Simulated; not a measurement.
# SnSe: one atom moved over a plane

Aim: for SnSe, map the energy of atom 1 (Sn) over a plane.

Program: an electronic-structure code. Level of theory: DFT LDA, scalar-relativistic, plane waves, PAW. These are calculated values, not measurements.

1 further run of the same task is left out (set aside as unsound or not needed). Runs told in other sessions of the task aren't counted.

**1. The structure to begin with**

It takes space group P4/nmm (No. 129, tetragonal). The conventional cell has a = 4.190 Å, b = 4.190 Å, c = 10.980 Å, α = 90.00°, β = 90.00°, γ = 90.00°. Sn (site symmetry 4mm) has 5 Se at 2.67 to 2.96 Å in its first shell of neighbours. Se (site symmetry 4mm) is surrounded by 5 Sn at 2.67 to 2.96 Å.

Coordinates:

```cif
data_structure
_symmetry_space_group_name_H-M 'P 1'
_symmetry_Int_Tables_number 1
_cell_length_a 4.1899
_cell_length_b 4.1899
_cell_length_c 10.9796
_cell_angle_alpha 90.000
_cell_angle_beta 90.000
_cell_angle_gamma 90.000
_cell_volume 192.75
loop_
_atom_site_label
_atom_site_type_symbol
_atom_site_fract_x
_atom_site_fract_y
_atom_site_fract_z
_atom_site_occupancy
Sn1 Sn 0.50000 0.00000 0.37816 1
Sn2 Sn 0.00000 0.50000 0.62184 1
Se1 Se 0.50000 0.00000 0.62178 1
Se2 Se 0.00000 0.50000 0.37822 1
```

It goes back to an entry of the Materials Project, which need not be the stable form.

It is the result of an earlier relaxation at this level (volume 48.19 Å³/atom; gap on the mesh: 1.46 eV).

**2. Zero of energy**

Reference values: F = -22526.7985 eV; pressure 0.00 GPa; largest force 0.001 eV/Å; gap on the mesh 1.46 eV. It was computed beforehand with the settings of the runs below.

**3. Next: one atom moved over a plane**

Atom 1 (Sn) is moved by p along (1.000, 0.000, 0.000) and q along (0.000, 0.000, 1.000) (Å), all else fixed; its images in the other cells move with it. Points alike by symmetry are run once.

**4. p = -0.600, q = -0.600**

Contents of input.yaml:

```yaml
crystal:
  lattice:
    - [4.1898989384, 0.0, 0.0]
    - [0.0, 4.1898989384, 0.0]
    - [0.0, 0.0, 10.9796229033]
  atoms:
    - { symbol: Sn, position: [0.3567984553, 0.0, 0.323516649] }
    - { symbol: Sn, position: [0.0, 0.5, 0.6218366655] }
    - { symbol: Se, position: [0.5, 0.0, 0.6217782147] }
    - { symbol: Se, position: [0.0, 0.5, 0.3782217853] }
basis:
  ecutwfc: 420
kpoints:
  mp_grid: { grid: [6, 6, 4] }
hamiltonian:
  xc: lda
scf:
  occupations: { method: gaussian, width: 0.05 }
output:
  forces: true
  stress: true
  eigenvalues: true
```

Run with:

```
$ dft run input.yaml --threads 2 --pin off --max-ram 5120MiB --backend cpu --events-out ev --progress --plain --runs-dir out
```

Standard output, cut to the lines that bear on the results:

```text
Warning: RAYON_NUM_THREADS=2 ignored (pool sized by the plan → 2); use --threads N
[...]
Pseudopotentials: kind: paw
Pseudopotential: Sn, paw, valence charge 14, recommended cutoff 420 eV (normal), Sn.paw
Pseudopotential: Se, paw, valence charge 16, recommended cutoff 420 eV (normal), Se.paw
Functional definition: SPW92
[...]
Crystal: 4 atoms, lattice volume = 192.750 Å³
Basis set: ecut = 420 eV, 3721 PW (Γ)
Bands: 36, of which v1, the nominal top of the filled ones, is band 30 counted from 1 (29 counted from 0)
Symmetry: 2 space group operations
Space group: Pm (ITA 6), of the structure as read, at distance tolerance 5.8e-5 Å
k-points: 56 of 144 (time reversal used)
[...]
SCF iter   1: F=—  HF=-22526.139052 eV  |F-HF|=—  |Δ(HF+E_count)|=         —  Δρ=5.00e-3  dr2=1.92e-1  ethr=1.77e-3  ⟨swp⟩=7.3  Hψ=8598  notcnv=0  defer=2
[...]
SCF iter   9: F=-22526.105526 eV  HF=-22526.105526 eV  |F-HF|=5.33e-9  |Δ(HF+E_count)|=   4.73e-8  Δρ=1.99e-6  dr2=1.96e-8  ethr=1.67e-10  ⟨swp⟩=10.7  Hψ=8711  notcnv=0
[...]
SCF converged after 9 iterations
Free energy (F): -22526.105526 eV
[...]
E sigma→0 (E₀):  -22526.104720 eV
Entropy (-TS):   -0.001612 eV (-0.403 meV/atom)
Fermi energy:    3.410214 eV
[...]
--- Forces (eV/Å), atoms counted from 1 ---
  atom   1  Sn     0.98966713     0.00000000     0.65016018
  atom   2  Sn    -0.12765357     0.00000000     0.21461893
  atom   3  Se     0.06701499     0.00000000    -0.67570076
  atom   4  Se    -0.92900338     0.00000000    -0.18904273
[...]
--- Stress (GPa, compression-positive) ---
       -0.511322       0.000000      -0.628464
        0.000000      -0.604980       0.000000
       -0.628464       0.000000      -1.381755
  P = ⅓ Tr σ = -0.8327 GPa (-8.327 kbar)
--- Band table (eV; the first three rows and the last of 56) ---
[...]
```

Run time: 17 s. Hardware: 2 threads of Intel Xeon at 2.70GHz, shared host; peak memory 0.59 GiB.

**5. Point p = -0.600, q = 0.000**

input.yaml, as its differences from that of step 4:

```diff
@@ -6,3 +6,3 @@
   atoms:
-    - { symbol: Sn, position: [0.3567984553, 0.0, 0.323516649] }
+    - { symbol: Sn, position: [0.3567984553, 0.0, 0.3781633345] }
     - { symbol: Sn, position: [0.0, 0.5, 0.6218366655] }
```

Run with:

```
$ dft run input.yaml --threads 2 --pin off --max-ram 5120MiB --backend cpu --events-out ev --progress --plain --runs-dir out
```

Standard output, cut to the lines that bear on the results:

```text
[...]
SCF converged after 8 iterations
Free energy (F): -22526.393636 eV
[...]
E sigma→0 (E₀):  -22526.393636 eV
Fermi energy:    3.382264 eV
[...]
--- Forces (eV/Å), atoms counted from 1 ---
  atom   1  Sn     2.00376411     0.00000000    -0.14766150
  atom   2  Sn    -0.24795699     0.00000000     0.21343144
  atom   3  Se     0.00567977     0.00000000    -0.07267817
  atom   4  Se    -1.76147996     0.00000000     0.00692039
[...]
--- Stress (GPa, compression-positive) ---
        1.808333       0.000000      -0.539568
        0.000000       2.796711       0.000000
       -0.539567       0.000000       0.310651
  P = ⅓ Tr σ = 1.6386 GPa (16.386 kbar)
--- Band table (eV; the first three rows and the last of 56) ---
[...]
```

Wall time 19 s (2 threads of Intel Xeon at 2.70GHz, shared host); peak memory 0.59 GiB.

**6. At p = -0.600, q = 0.600**

input.yaml, as its differences from that of step 5:

```diff
@@ -6,3 +6,3 @@
   atoms:
-    - { symbol: Sn, position: [0.3567984553, 0.0, 0.3781633345] }
+    - { symbol: Sn, position: [0.3567984553, 0.0, 0.43281002] }
     - { symbol: Sn, position: [0.0, 0.5, 0.6218366655] }
```

Run with:

```
$ dft run input.yaml --threads 2 --pin off --max-ram 5120MiB --backend cpu --events-out ev --progress --plain --runs-dir out
```

Standard output, cut to the lines that bear on the results:

```text
Warning: RAYON_NUM_THREADS=2 ignored (pool sized by the plan → 2); use --threads N
[...]
Pseudopotentials: kind: paw
Pseudopotential: Sn, paw, valence charge 14, recommended cutoff 420 eV (normal), Sn.paw
Pseudopotential: Se, paw, valence charge 16, recommended cutoff 420 eV (normal), Se.paw
Functional definition: SPW92
[...]
Crystal: 4 atoms, lattice volume = 192.750 Å³
Basis set: ecut = 420 eV, 3721 PW (Γ)
Bands: 36, of which v1, the nominal top of the filled ones, is band 30 counted from 1 (29 counted from 0)
Symmetry: 2 space group operations
Space group: Pm (ITA 6), of the structure as read, at distance tolerance 5.8e-5 Å
k-points: 56 of 144 (time reversal used)
[...]
SCF iter   1: F=—  HF=-22524.487619 eV  |F-HF|=—  |Δ(HF+E_count)|=         —  Δρ=4.75e-3  dr2=5.72e-2  ethr=1.77e-3  ⟨swp⟩=8.1  Hψ=9062  notcnv=0
[...]
SCF iter   8: F=-22524.471335 eV  HF=-22524.471335 eV  |F-HF|=2.36e-10  |Δ(HF+E_count)|=   2.70e-8  Δρ=2.25e-6  dr2=1.04e-8  ethr=1.67e-10  ⟨swp⟩=7.4  Hψ=8441  notcnv=0
[...]
SCF converged after 8 iterations
Free energy (F): -22524.471335 eV
[...]
E sigma→0 (E₀):  -22524.471335 eV
Fermi energy:    3.539821 eV
[...]
--- Forces (eV/Å), atoms counted from 1 ---
  atom   1  Sn    -0.21253288     0.00000000    -8.97593149
  atom   2  Sn    -0.54663467     0.00000000     0.21996765
  atom   3  Se     2.08136015     0.00000000     8.23896129
  atom   4  Se    -1.32218657     0.00000000     0.51694565
[...]
--- Stress (GPa, compression-positive) ---
        3.047438       0.000000       3.305256
        0.000000       3.501100       0.000000
        3.305257       0.000000      14.320994
  P = ⅓ Tr σ = 6.9565 GPa (69.565 kbar)
--- Band table (eV; the first three rows and the last of 56) ---
[...]
```

It took 16 s on 2 threads of Intel Xeon at 2.70GHz, shared host; peak memory 0.59 GiB.

**7. Point p = 0.000, q = -0.600**

input.yaml, as its differences from that of step 6:

```diff
@@ -6,3 +6,3 @@
   atoms:
-    - { symbol: Sn, position: [0.3567984553, 0.0, 0.43281002] }
+    - { symbol: Sn, position: [0.5, 0.0, 0.323516649] }
     - { symbol: Sn, position: [0.0, 0.5, 0.6218366655] }
```

Run with:

```
$ dft run input.yaml --threads 2 --pin off --max-ram 5120MiB --backend cpu --events-out ev --progress --plain --runs-dir out
```

Standard output, cut to the lines that bear on the results:

```text
[...]
SCF converged after 8 iterations
Free energy (F): -22526.223749 eV
[...]
E sigma→0 (E₀):  -22526.222988 eV
Entropy (-TS):   -0.001523 eV (-0.381 meV/atom)
Fermi energy:    3.277000 eV
[...]
--- Forces (eV/Å), atoms counted from 1 ---
  atom   1  Sn    -0.00000000     0.00000000     1.30139307
  atom   2  Sn    -0.00000000     0.00000000     0.10673311
  atom   3  Se    -0.00000000     0.00000000    -0.88820603
  atom   4  Se    -0.00000000     0.00000000    -0.51990191
[...]
--- Stress (GPa, compression-positive) ---
       -2.157920       0.000000       0.000000
        0.000000      -2.157920       0.000000
        0.000000       0.000000      -2.421214
  P = ⅓ Tr σ = -2.2457 GPa (-22.457 kbar)
--- Band table (eV; the first three rows and the last of 30) ---
[...]
```

Run time: 10 s. Hardware: 2 threads of Intel Xeon at 2.70GHz, shared host; peak memory 0.49 GiB.

**8. Point p = 0.000, q = 0.600**

input.yaml, as its differences from that of step 7:

```diff
@@ -6,3 +6,3 @@
   atoms:
-    - { symbol: Sn, position: [0.5, 0.0, 0.323516649] }
+    - { symbol: Sn, position: [0.5, 0.0, 0.43281002] }
     - { symbol: Sn, position: [0.0, 0.5, 0.6218366655] }
```

Run with:

```
$ dft run input.yaml --threads 2 --pin off --max-ram 5120MiB --backend cpu --events-out ev --progress --plain --runs-dir out
```

Standard output, cut to the lines that bear on the results:

```text
[...]
SCF converged after 7 iterations
Free energy (F): -22524.178832 eV
[...]
E sigma→0 (E₀):  -22524.178832 eV
Fermi energy:    3.421277 eV
[...]
--- Forces (eV/Å), atoms counted from 1 ---
  atom   1  Sn     0.00000000     0.00000000   -12.80124092
  atom   2  Sn    -0.00000000     0.00000000    -0.09765947
  atom   3  Se     0.00000000     0.00000000    11.97888410
  atom   4  Se     0.00000000     0.00000000     0.91998487
[...]
--- Stress (GPa, compression-positive) ---
        0.984370       0.000000       0.000000
        0.000000       0.984370       0.000000
        0.000000       0.000000      20.017026
  P = ⅓ Tr σ = 7.3286 GPa (73.286 kbar)
--- Band table (eV; the first three rows and the last of 30) ---
[...]
```

Run time: 9 s. Hardware: 2 threads of Intel Xeon at 2.70GHz, shared host; peak memory 0.49 GiB.

**9. At p = -0.600, q = -0.300**

input.yaml, as its differences from that of step 8:

```diff
@@ -6,3 +6,3 @@
   atoms:
-    - { symbol: Sn, position: [0.5, 0.0, 0.43281002] }
+    - { symbol: Sn, position: [0.3567984553, 0.0, 0.3508399917] }
     - { symbol: Sn, position: [0.0, 0.5, 0.6218366655] }
@@ -22 +22,5 @@
   eigenvalues: true
+  write_density: true
+  write_potential: true
+  elf: true
+  volumetric_format: npy
```

Run with:

```
$ dft run input.yaml --threads 2 --pin off --max-ram 5120MiB --backend cpu --events-out ev --progress --plain --runs-dir out
```

Standard output, cut to the lines that bear on the results:

```text
[...]
WARN: The output density's exchange-correlation potential varies sharply where the density is thin. Do not read a vacuum level from v_tot or v_xc, or from such a field of the output density. On a cell that repeats whose density bears no net charge and no dipole along the vacuum's axis use [...]
SCF converged after 8 iterations
Free energy (F): -22526.304203 eV
[...]
E sigma→0 (E₀):  -22526.304203 eV
Fermi energy:    3.540828 eV
[...]
--- Forces (eV/Å), atoms counted from 1 ---
  atom   1  Sn     1.65101726     0.00000000     0.58114945
  atom   2  Sn    -0.18622303     0.00000000     0.26179110
  atom   3  Se     0.01104521     0.00000000    -0.76246911
  atom   4  Se    -1.47583382     0.00000000    -0.08045261
[...]
--- Stress (GPa, compression-positive) ---
        1.097861       0.000000      -0.801730
        0.000000       1.439835       0.000000
       -0.801729       0.000000      -1.266649
  P = ⅓ Tr σ = 0.4237 GPa (4.237 kbar)
--- Band table (eV; the first three rows and the last of 56) ---
[...]
```

It took 18 s on 2 threads of Intel Xeon at 2.70GHz, shared host; peak memory 0.6 GiB.

Density in a lattice plane of the grid's cell (edges 4.19 and 10.98 Å, at 0.000 of the third edge), which holds Sn and Se.

Values in e/Å³, 12 rows by 6 columns:
```
 0.00  0.00  0.00  0.00  0.00  0.00
 0.00  0.00  0.01  0.00  0.01  0.00
 0.01  0.03  0.09  0.15  0.08  0.03
 0.05  0.14  0.84  7.01  0.82  0.13
 0.06  0.15  0.92  9.63  0.93  0.15
 0.03  0.08  0.20  0.27  0.14  0.05
 0.08  0.36  1.83  0.67  0.11  0.04
 0.10  1.23 12.71  3.04  0.19  0.05
 0.03  0.14  0.37  0.24  0.07  0.02
 0.00  0.01  0.02  0.02  0.01  0.00
 0.00  0.00  0.00  0.00  0.00  0.00
 0.00  0.00  0.00  0.00  0.00  0.00
```
Columns run along the first of these edges and rows up along the second, over one cell in 6 and 12 even steps from the bottom left corner. Atoms in the plane (fractional): Sn at (0.36, 0.35), Se at (0.50, 0.62).

ELF in the same plane.

Values, 12 rows by 6 columns:
```
0.00 0.00 0.00 0.01 0.00 0.00
0.00 0.01 0.12 0.23 0.10 0.01
0.02 0.13 0.64 0.76 0.59 0.11
0.05 0.43 0.81 0.63 0.79 0.41
0.06 0.42 0.75 0.48 0.79 0.47
0.04 0.16 0.50 0.64 0.47 0.10
0.12 0.26 0.25 0.32 0.29 0.05
0.17 0.30 0.00 0.21 0.54 0.08
0.08 0.41 0.48 0.61 0.69 0.05
0.01 0.23 0.67 0.75 0.31 0.01
0.00 0.02 0.11 0.13 0.02 0.00
0.00 0.00 0.00 0.00 0.00 0.00
```
Columns run along the first of these edges and rows up along the second, over one cell in 6 and 12 even steps from the bottom left corner. Atoms in the plane (fractional): Sn at (0.36, 0.35), Se at (0.50, 0.62).

Both are smooth fields of the valence electrons: close to the nuclei they are not physical.

Outside the cores ELF peaks at 0.85 beside Se, off the lines to its neighbours, 0.9 Å from Se; 0.82 outside the outer layer, 1.8 Å from Sn; 0.81 in the shell around Se, 0.9 Å from Se.

**10. At p = -0.600, q = 0.300**

input.yaml, as its differences from that of step 9:

```diff
@@ -6,3 +6,3 @@
   atoms:
-    - { symbol: Sn, position: [0.3567984553, 0.0, 0.3508399917] }
+    - { symbol: Sn, position: [0.3567984553, 0.0, 0.4054866773] }
     - { symbol: Sn, position: [0.0, 0.5, 0.6218366655] }
@@ -22,5 +22 @@
   eigenvalues: true
-  write_density: true
-  write_potential: true
-  elf: true
-  volumetric_format: npy
```

Run with:

```
$ dft run input.yaml --threads 2 --pin off --max-ram 5120MiB --backend cpu --events-out ev --progress --plain --runs-dir out
```

Standard output, cut to the lines that bear on the results:

```text
Warning: RAYON_NUM_THREADS=2 ignored (pool sized by the plan → 2); use --threads N
[...]
Pseudopotentials: kind: paw
Pseudopotential: Sn, paw, valence charge 14, recommended cutoff 420 eV (normal), Sn.paw
Pseudopotential: Se, paw, valence charge 16, recommended cutoff 420 eV (normal), Se.paw
Functional definition: SPW92
[...]
Crystal: 4 atoms, lattice volume = 192.750 Å³
Basis set: ecut = 420 eV, 3721 PW (Γ)
Bands: 36, of which v1, the nominal top of the filled ones, is band 30 counted from 1 (29 counted from 0)
Symmetry: 2 space group operations
Space group: Pm (ITA 6), of the structure as read, at distance tolerance 5.8e-5 Å
k-points: 56 of 144 (time reversal used)
[...]
SCF iter   1: F=—  HF=-22526.071015 eV  |F-HF|=—  |Δ(HF+E_count)|=         —  Δρ=4.48e-3  dr2=5.93e-2  ethr=1.77e-3  ⟨swp⟩=7.8  Hψ=9220  notcnv=0
[...]
SCF iter   8: F=-22526.052208 eV  HF=-22526.052208 eV  |F-HF|=2.74e-9  |Δ(HF+E_count)|=   1.90e-9  Δρ=2.44e-6  dr2=1.01e-8  ethr=1.67e-10  ⟨swp⟩=9.0  Hψ=8811  notcnv=0
[...]
SCF converged after 8 iterations
Free energy (F): -22526.052208 eV
[...]
E sigma→0 (E₀):  -22526.052208 eV
Fermi energy:    3.347069 eV
[...]
--- Forces (eV/Å), atoms counted from 1 ---
  atom   1  Sn     1.68089314     0.00000000    -2.54772621
  atom   2  Sn    -0.35198153     0.00000000     0.18974625
  atom   3  Se     0.37239576     0.00000000     2.17706144
  atom   4  Se    -1.70130245     0.00000000     0.18088936
[...]
--- Stress (GPa, compression-positive) ---
        2.170403       0.000000       0.463523
        0.000000       3.396835       0.000000
        0.463523       0.000000       4.622380
  P = ⅓ Tr σ = 3.3965 GPa (33.965 kbar)
--- Band table (eV; the first three rows and the last of 56) ---
[...]
```

Run time: 15 s. Hardware: 2 threads of Intel Xeon at 2.70GHz, shared host; peak memory 0.59 GiB.

**11. At p = -0.300, q = -0.600**

input.yaml, as its differences from that of step 10:

```diff
@@ -6,3 +6,3 @@
   atoms:
-    - { symbol: Sn, position: [0.3567984553, 0.0, 0.4054866773] }
+    - { symbol: Sn, position: [0.4283992277, 0.0, 0.323516649] }
     - { symbol: Sn, position: [0.0, 0.5, 0.6218366655] }
```

Run with:

```
$ dft run input.yaml --threads 2 --pin off --max-ram 5120MiB --backend cpu --events-out ev --progress --plain --runs-dir out
```

Standard output, cut to the lines that bear on the results:

```text
Warning: RAYON_NUM_THREADS=2 ignored (pool sized by the plan → 2); use --threads N
[...]
Pseudopotentials: kind: paw
Pseudopotential: Sn, paw, valence charge 14, recommended cutoff 420 eV (normal), Sn.paw
Pseudopotential: Se, paw, valence charge 16, recommended cutoff 420 eV (normal), Se.paw
Functional definition: SPW92
[...]
Crystal: 4 atoms, lattice volume = 192.750 Å³
Basis set: ecut = 420 eV, 3721 PW (Γ)
Bands: 36, of which v1, the nominal top of the filled ones, is band 30 counted from 1 (29 counted from 0)
Symmetry: 2 space group operations
Space group: Pm (ITA 6), of the structure as read, at distance tolerance 5.8e-5 Å
k-points: 56 of 144 (time reversal used)
[...]
SCF iter   1: F=—  HF=-22526.278279 eV  |F-HF|=—  |Δ(HF+E_count)|=         —  Δρ=5.15e-3  dr2=2.40e-1  ethr=1.77e-3  ⟨swp⟩=7.2  Hψ=8547  notcnv=0  defer=1
[...]
SCF iter   8: F=-22526.235163 eV  HF=-22526.235163 eV  |F-HF|=2.46e-8  |Δ(HF+E_count)|=   2.38e-7  Δρ=4.85e-6  dr2=9.61e-8  ethr=1.67e-10  ⟨swp⟩=9.4  Hψ=10657  notcnv=0
[...]
SCF converged after 8 iterations
Free energy (F): -22526.235163 eV
[...]
E sigma→0 (E₀):  -22526.234403 eV
Entropy (-TS):   -0.001519 eV (-0.380 meV/atom)
Fermi energy:    3.343328 eV
[...]
--- Forces (eV/Å), atoms counted from 1 ---
  atom   1  Sn     0.03145134     0.00000000     1.14638948
  atom   2  Sn    -0.07037351     0.00000000     0.13595480
  atom   3  Se     0.08137381     0.00000000    -0.81655588
  atom   4  Se    -0.04246492     0.00000000    -0.46576179
[...]
--- Stress (GPa, compression-positive) ---
       -1.698190       0.000000       0.009144
        0.000000      -1.877188       0.000000
        0.009144       0.000000      -2.118695
  P = ⅓ Tr σ = -1.8980 GPa (-18.980 kbar)
--- Band table (eV; the first three rows and the last of 56) ---
[...]
```

Run time: 15 s. Hardware: 2 threads of Intel Xeon at 2.70GHz, shared host; peak memory 0.59 GiB.

**12. At p = -0.300, q = 0.000**

input.yaml, as its differences from that of step 11:

```diff
@@ -6,3 +6,3 @@
   atoms:
-    - { symbol: Sn, position: [0.4283992277, 0.0, 0.323516649] }
+    - { symbol: Sn, position: [0.4283992277, 0.0, 0.3781633345] }
     - { symbol: Sn, position: [0.0, 0.5, 0.6218366655] }
```

Run with:

```
$ dft run input.yaml --threads 2 --pin off --max-ram 5120MiB --backend cpu --events-out ev --progress --plain --runs-dir out
```

Standard output, cut to the lines that bear on the results:

```text
Warning: RAYON_NUM_THREADS=2 ignored (pool sized by the plan → 2); use --threads N
[...]
Pseudopotentials: kind: paw
Pseudopotential: Sn, paw, valence charge 14, recommended cutoff 420 eV (normal), Sn.paw
Pseudopotential: Se, paw, valence charge 16, recommended cutoff 420 eV (normal), Se.paw
Functional definition: SPW92
[...]
Crystal: 4 atoms, lattice volume = 192.750 Å³
Basis set: ecut = 420 eV, 3721 PW (Γ)
Bands: 36, of which v1, the nominal top of the filled ones, is band 30 counted from 1 (29 counted from 0)
Symmetry: 2 space group operations
Space group: Pm (ITA 6), of the structure as read, at distance tolerance 5.8e-5 Å
k-points: 56 of 144 (time reversal used)
[...]
SCF iter   1: F=—  HF=-22526.762189 eV  |F-HF|=—  |Δ(HF+E_count)|=         —  Δρ=4.25e-3  dr2=4.02e-2  ethr=1.77e-3  ⟨swp⟩=7.4  Hψ=8709  notcnv=0
[...]
SCF iter   8: F=-22526.745420 eV  HF=-22526.745420 eV  |F-HF|=3.03e-9  |Δ(HF+E_count)|=   2.16e-9  Δρ=2.72e-6  dr2=1.27e-8  ethr=1.67e-10  ⟨swp⟩=8.9  Hψ=8901  notcnv=0
[...]
SCF converged after 8 iterations
Free energy (F): -22526.745420 eV
[...]
E sigma→0 (E₀):  -22526.745420 eV
Fermi energy:    3.383319 eV
[...]
--- Forces (eV/Å), atoms counted from 1 ---
  atom   1  Sn     0.49501572     0.00000000    -0.05006940
  atom   2  Sn    -0.15108683     0.00000000     0.07079398
  atom   3  Se     0.07135576     0.00000000    -0.01264699
  atom   4  Se    -0.41528529     0.00000000    -0.00806631
[...]
--- Stress (GPa, compression-positive) ---
        0.609824       0.000000      -0.177481
        0.000000       0.476478       0.000000
       -0.177481       0.000000       0.127069
  P = ⅓ Tr σ = 0.4045 GPa (4.045 kbar)
--- Band table (eV; the first three rows and the last of 56) ---
[...]
```

Wall time 16 s (2 threads of Intel Xeon at 2.70GHz, shared host); peak memory 0.58 GiB.

**13. p = -0.300, q = 0.600**

input.yaml, as its differences from that of step 12:

```diff
@@ -6,3 +6,3 @@
   atoms:
-    - { symbol: Sn, position: [0.4283992277, 0.0, 0.3781633345] }
+    - { symbol: Sn, position: [0.4283992277, 0.0, 0.43281002] }
     - { symbol: Sn, position: [0.0, 0.5, 0.6218366655] }
```

Run with:

```
$ dft run input.yaml --threads 2 --pin off --max-ram 5120MiB --backend cpu --events-out ev --progress --plain --runs-dir out
```

Standard output, cut to the lines that bear on the results:

```text
[...]
SCF converged after 7 iterations
Free energy (F): -22524.304182 eV
[...]
E sigma→0 (E₀):  -22524.304182 eV
Fermi energy:    3.446453 eV
[...]
--- Forces (eV/Å), atoms counted from 1 ---
  atom   1  Sn    -0.69429738     0.00000000   -11.75310701
  atom   2  Sn    -0.32748728     0.00000000    -0.00572632
  atom   3  Se     1.47398084     0.00000000    10.92125574
  atom   4  Se    -0.45219134     0.00000000     0.83752385
[...]
--- Stress (GPa, compression-positive) ---
        1.650544       0.000000       2.202384
        0.000000       1.476969       0.000000
        2.202384       0.000000      18.394441
  P = ⅓ Tr σ = 7.1740 GPa (71.740 kbar)
--- Band table (eV; the first three rows and the last of 56) ---
[...]
```

Run time: 17 s. Hardware: 2 threads of Intel Xeon at 2.70GHz, shared host; peak memory 0.59 GiB.

[end of part 1 of 2]
